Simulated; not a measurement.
# AlSiGe+ (singlet): wave-function methods side by side, cc-pVDZ

How much of the correlation energy of AlSiGe+ (singlet) does each wave-function method recover here?

Program: an electronic-structure code, Gaussian basis. Level of theory: cc-pVDZ, core rule «outside noble gas», up to 24 orbitals frozen. These are calculated values, not measurements.

To be run: UHF; CCSD(T) on RHF; CCSD(T) on UHF; BCCD(T) on RHF; CISD; CCSDT(Q) on RHF; CCSDT(Q) on UHF; CASSCF and MRCISD+Q, 8 electrons in 8 orbitals; CASSCF and MRCISD+Q(relaxed), 8 electrons in 8 orbitals; CASSCF and NEVPT2, 8 electrons in 8 orbitals.

37 further runs of the same task are left out: 20 that didn't finish, 17 set aside as unsound or not needed. Runs told in other sessions of the task aren't counted.

## Step 1: The geometry

The geometry is a PBE0/def2-TZVP stationary point (not a proven minimum) of the parent state, kept for this charge and spin. No spin-orbit coupling is included. The filled d shell of Ge may be among the frozen orbitals whatever the setting's name suggests.

3 atoms, charge 1, spin multiplicity 1.

Atoms are counted from 1 here; the program's logs count them from 0.

Bond lengths: Ge1–Al2 2.409 Å, Al2–Si3 2.349 Å. Angles: Ge1–Al2–Si3 180.0°.

In the tables R marks a restricted determinant and U an unrestricted one; 'frontier' is the active space of 8 electrons in 8 orbitals; energies count from the table's Hartree-Fock row.

## Step 2: UHF

Input file in.yaml:

```yaml
crystal:
  periodic: [false, false, false]
  atoms:
    - {symbol: Ge, position_ang: [0.000000, 0.000000, 2.389300]}
    - {symbol: Al, position_ang: [0.000000, 0.000000, -0.020100]}
    - {symbol: Si, position_ang: [0.000000, 0.000000, -2.369200]}
basis:
  gaussian: {orbitals: cc-pVDZ}
total_charge: 1
magnetization: {spin_polarized: true, initial_magnetization: 0}
hamiltonian: {xc: hf}
output: {orbitals: {seedname: orbitals}}
```

Started as:

```
dft run in.yaml --threads 1 --pin off --events-out ev --progress --plain --max-ram 2393MiB
```

Standard output (excerpt; [...] marks lines left out):

```text
Functional definition: HF
  name "HF"
  cite "Fock, Z. Phys. 61, 126 (1930) doi:10.1007/BF01340294"
  parent pbe
[...]
696 factors; integrals over basis functions are off by at most 7.0e-4 eV
[...]
mean field -70908.90924450 eV, -2605.8543509504 hartree, gradient 7.2e-6 eV, S^2 2.038696; 11 other end points of the search recorded, 0 dependent functions left out
reference -70908.90924450 eV, -2605.8543509504 hartree; 29, 29 occupied and 34, 34 virtual orbitals, 696 factors
Total energy: -70908.90924450 eV, -2605.8543509504 hartree
```

It took 15 s on 1 thread of Arm Neoverse V1, shared host.

From the report: ⟨S²⟩ of the determinant 2.039 (pure singlet: 0.00). The determinant of HF (⟨S²⟩ 2.04) is far from a pure spin state, so its energy mixes those of several spin states; that is harmless only where they are near-degenerate.

The unrestricted solution breaks the spin symmetry, so the restricted determinant is unstable here.

## Step 3: CCSD(T) on RHF

Changes to in.yaml since step 2:

```diff
@@ -9,4 +9,3 @@
 total_charge: 1
-magnetization: {spin_polarized: true, initial_magnetization: 0}
-hamiltonian: {xc: hf}
-output: {orbitals: {seedname: orbitals}}
+magnetization: {spin_polarized: false}
+correlation: {method: ccsd_t, electrons: outside_noble_gas}
```

The command is unchanged.

Standard output (excerpt; [...] marks lines left out):

```text
Functional definition: HF
  name "HF"
  cite "Fock, Z. Phys. 61, 126 (1930) doi:10.1007/BF01340294"
  parent pbe
[...]
696 factors; integrals over basis functions are off by at most 7.0e-4 eV
[...]
mean field -70907.24726249 eV, -2605.7932742380 hartree, gradient 5.7e-6 eV, S^2 0.000000; 5 other end points of the search recorded, 0 dependent functions left out; unrestricted orbitals would lower it
determinant -70907.24726249 eV, -2605.7932742380 hartree, with singles and doubles -70913.48191750 eV, -2606.0223935836 hartree
determinant -70904.46683984 eV, -2605.6910955903 hartree, with singles and doubles -70911.78754413 eV, -2605.9601265108 hartree
determinant -70904.06089834 eV, -2605.6761775154 hartree, with singles and doubles -70910.15253628 eV, -2605.9000410807 hartree
[...]
unrestricted determinant -70908.90924449 eV, -2605.8543509499 hartree, S^2 2.0387
24 core orbitals not correlated: weight in the atoms' cores, before any rotation towards them, 1.000 or more for the frozen orbitals, at most 0.000 for the correlated occupied ones
reference -70907.24726249 eV, -2605.7932742380 hartree; 5, 5 occupied and 34, 34 virtual orbitals, 696 factors
second order -4.99039932 eV of doubles, -0.00000000 eV of singles
cycle   1  -5.60881916 eV  change   -8.9e-1 eV  update   1.3e-1
[...]
cycle  15  -6.23295019 eV  change    4.4e-6 eV  update   6.9e-6
perturbative correction -0.48565117 eV, -0.0178473512 hartree
WARN: these amplitudes may be one of several solutions (largest doubles amplitude 0.32, level shift 0.84 eV)
Total energy: -70913.96586384 eV, -2606.0401782837 hartree
```

Wall time 19 s (1 thread of Arm Neoverse V1, shared host).

From the report: correlation -6.7186 eV; T1 0.041; largest double amplitude 0.32. The report flags that the cluster equations may have other roots.

## Step 4: CCSD(T) on UHF

Changes to in.yaml since step 3:

```diff
@@ -9,3 +9,3 @@
 total_charge: 1
-magnetization: {spin_polarized: false}
+magnetization: {spin_polarized: true, initial_magnetization: 0}
 correlation: {method: ccsd_t, electrons: outside_noble_gas}
```

Launched as before.

Standard output (excerpt; [...] marks lines left out):

```text
Functional definition: HF
  name "HF"
  cite "Fock, Z. Phys. 61, 126 (1930) doi:10.1007/BF01340294"
  parent pbe
[...]
696 factors; integrals over basis functions are off by at most 7.0e-4 eV
[...]
mean field -70908.90924450 eV, -2605.8543509504 hartree, gradient 1.6e-7 eV, S^2 2.038695; 40 other end points of the search recorded, 0 dependent functions left out
determinant -70908.90924450 eV, -2605.8543509504 hartree, with singles and doubles -70913.65744526 eV, -2606.0288441098 hartree
determinant -70908.79985223 eV, -2605.8503308585 hartree, with singles and doubles -70913.71874620 eV, -2606.0310968778 hartree
determinant -70908.71511975 eV, -2605.8472169975 hartree, with singles and doubles -70913.73362911 eV, -2606.0316438147 hartree
determinant -70908.64260165 eV, -2605.8445520063 hartree, with singles and doubles -70913.79381651 eV, -2606.0338556608 hartree
[...]
determinant -70908.71511975 eV, -2605.8472169975 hartree, with singles and doubles -70913.78336762 eV, -2606.0334716711 hartree
determinant -70908.64260165 eV, -2605.8445520063 hartree, with singles and doubles -70913.80043764 eV, -2606.0340989830 hartree
determinant -70908.34272614 eV, -2605.8335317848 hartree, with singles and doubles -70913.34329013 eV, -2606.0172991219 hartree
determinant -70908.22143952 eV, -2605.8290745835 hartree, with singles and doubles -70913.28499540 eV, -2606.0151568302 hartree
24 core orbitals not correlated: weight in the atoms' cores, before any rotation towards them, 1.000 or more for the frozen orbitals, at most 0.000 for the correlated occupied ones
reference -70908.64260165 eV, -2605.8445520063 hartree; 5, 5 occupied and 34, 34 virtual orbitals, 696 factors
second order -3.87179417 eV of doubles, -0.00000000 eV of singles
cycle   1  -5.15783291 eV  change    3.1e-6 eV  update   5.1e-6
perturbative correction -0.22601567 eV, -0.0083059227 hartree
Total energy: -70914.02645023 eV, -2606.0424047923 hartree
```

Wall time 2.1 min (1 thread of Arm Neoverse V1, shared host).

From the report: ⟨S²⟩ of the determinant 1.017 (pure singlet: 0.00); correlation -5.3838 eV; T1 0.042; largest double amplitude 0.08. The determinant of CCSD(T) (⟨S²⟩ 1.02) is far from a pure spin state, so its energy mixes those of several spin states; high orders of coupled cluster remove much of that, low ones don't.

## Step 5: BCCD(T) on RHF

Changes to in.yaml since step 4:

```diff
@@ -9,3 +9,3 @@
 total_charge: 1
-magnetization: {spin_polarized: true, initial_magnetization: 0}
-correlation: {method: ccsd_t, electrons: outside_noble_gas}
+magnetization: {spin_polarized: false}
+correlation: {method: bccd_t, electrons: outside_noble_gas}
```

The command is unchanged.

Standard output (excerpt; [...] marks lines left out):

```text
Functional definition: HF
  name "HF"
  cite "Fock, Z. Phys. 61, 126 (1930) doi:10.1007/BF01340294"
  parent pbe
[...]
696 factors; integrals over basis functions are off by at most 7.0e-4 eV
[...]
mean field -70907.24726249 eV, -2605.7932742380 hartree, gradient 5.7e-6 eV, S^2 0.000000; 5 other end points of the search recorded, 0 dependent functions left out; unrestricted orbitals would lower it
determinant -70907.24726249 eV, -2605.7932742380 hartree, with singles and doubles -70913.48191750 eV, -2606.0223935836 hartree
determinant -70904.46683984 eV, -2605.6910955903 hartree, with singles and doubles -70911.78754413 eV, -2605.9601265108 hartree
determinant -70904.06089834 eV, -2605.6761775154 hartree, with singles and doubles -70910.15253628 eV, -2605.9000410807 hartree
[...]
unrestricted determinant -70908.90924449 eV, -2605.8543509499 hartree, S^2 2.0387
24 core orbitals not correlated: weight in the atoms' cores, before any rotation towards them, 1.000 or more for the frozen orbitals, at most 0.000 for the correlated occupied ones
reference -70907.24726249 eV, -2605.7932742380 hartree; 5, 5 occupied and 34, 34 virtual orbitals, 696 factors
second order -4.99039932 eV of doubles, -0.00000000 eV of singles
cycle   1  -5.65410017 eV  change   -9.4e-1 eV  update   1.3e-1
[...]
cycle  16  -6.21296785 eV  change   -3.7e-7 eV  update   5.7e-6
perturbative correction -0.50779717 eV, -0.0186612016 hartree
WARN: these amplitudes may be one of several solutions (largest doubles amplitude 0.33, level shift 0.84 eV)
Total energy: -70913.96802751 eV, -2606.0402577970 hartree
```

It took 19 s on 1 thread of Arm Neoverse V1, shared host.

From the report: correlation -6.7208 eV; largest double amplitude 0.33. The report flags that the cluster equations may have other roots.

## Step 6: CISD

Changes to in.yaml since step 5:

```diff
@@ -9,3 +9,2 @@
 total_charge: 1
-magnetization: {spin_polarized: false}
-correlation: {method: bccd_t, electrons: outside_noble_gas}
+correlation: {active_space: {ras: {orbitals: [5, 0, 34], electrons: 10, max_holes: 2, max_particles: 2}, fixed_orbitals: true}}
```

Launched as before.

Standard output:

```text
Functional definition: HF
  name "HF"
  cite "Fock, Z. Phys. 61, 126 (1930) doi:10.1007/BF01340294"
  parent pbe
  exchange = exact_x
  correlation = 0
696 factors; integrals over basis functions are off by at most 7.0e-4 eV
mean field evaluation 1: about -70906.3725 eV, gradient 8.6e0 eV
mean field evaluation 2: about -70906.4687 eV, gradient 8.6e0 eV
mean field evaluation 4: about -70907.1728 eV, gradient 2.5e0 eV
mean field evaluation 8: about -70907.2461 eV, gradient 2.2e-1 eV
mean field evaluation 16: about -70906.9341 eV, gradient 6.0e0 eV
mean field evaluation 32: about -70907.2473 eV, gradient 6.0e-6 eV
mean field -70907.24726249 eV, -2605.7932742380 hartree, gradient 5.7e-6 eV, S^2 0.000000; 3 other end points of the search recorded, 0 dependent functions left out
reference -70907.24726249 eV, -2605.7932742380 hartree; 29, 29 occupied and 34, 34 virtual orbitals, 696 factors
state -70912.63774928 eV, -2605.9913709737 hartree
Total energy: -70912.63774928 eV, -2605.9913709737 hartree
```

It took 2.3 s on 1 thread of Arm Neoverse V1, shared host.

From the report: 11,311 determinants.

## Step 7: CCSDT(Q) on RHF

Changes to in.yaml since step 6:

```diff
@@ -9,2 +9,3 @@
 total_charge: 1
-correlation: {active_space: {ras: {orbitals: [5, 0, 34], electrons: 10, max_holes: 2, max_particles: 2}, fixed_orbitals: true}}
+magnetization: {spin_polarized: false}
+correlation: {method: ccsdt_q, electrons: outside_noble_gas}
```

The command is unchanged.

Standard output (excerpt; [...] marks lines left out):

```text
Functional definition: HF
  name "HF"
  cite "Fock, Z. Phys. 61, 126 (1930) doi:10.1007/BF01340294"
  parent pbe
[...]
1190 factors; integrals over basis functions are off by at most 1.2e-7 eV
[...]
mean field -70907.24728411 eV, -2605.7932750327 hartree, gradient 6.7e-6 eV, S^2 0.000000; 5 other end points of the search recorded, 0 dependent functions left out; unrestricted orbitals would lower it
determinant -70907.24728411 eV, -2605.7932750327 hartree, with singles and doubles -70913.48195925 eV, -2606.0223951178 hartree
determinant -70904.46685734 eV, -2605.6910962336 hartree, with singles and doubles -70911.78770677 eV, -2605.9601324876 hartree
determinant -70904.06091877 eV, -2605.6761782662 hartree, with singles and doubles -70910.15258114 eV, -2605.9000427293 hartree
[...]
unrestricted determinant -70908.90927858 eV, -2605.8543522027 hartree, S^2 2.0387
24 core orbitals not correlated: weight in the atoms' cores, before any rotation towards them, 1.000 or more for the frozen orbitals, at most 0.000 for the correlated occupied ones
reference -70907.24728411 eV, -2605.7932750327 hartree; 5, 5 occupied and 34, 34 virtual orbitals, 1190 factors
second order -4.99043485 eV of doubles, -0.00000000 eV of singles
cycle   1  -5.60883323 eV  change   -8.9e-1 eV  update   1.5e-1
[...]
cycle  43  -6.79002821 eV  change   -2.5e-7 eV  update   6.3e-7
perturbative correction -0.08481517 eV, -0.0031169000 hartree
WARN: these amplitudes may be one of several solutions (largest doubles amplitude 0.45, level shift 0.84 eV)
Total energy: -70914.12212749 eV, -2606.0459208668 hartree
```

Wall time 36 s (1 thread of Arm Neoverse V1, shared host); peak memory 0.25 GiB.

From the report: correlation -6.8748 eV; T1 0.049; largest double amplitude 0.45. The report flags that the cluster equations may have other roots.

(Continued in part 2 of 2.)
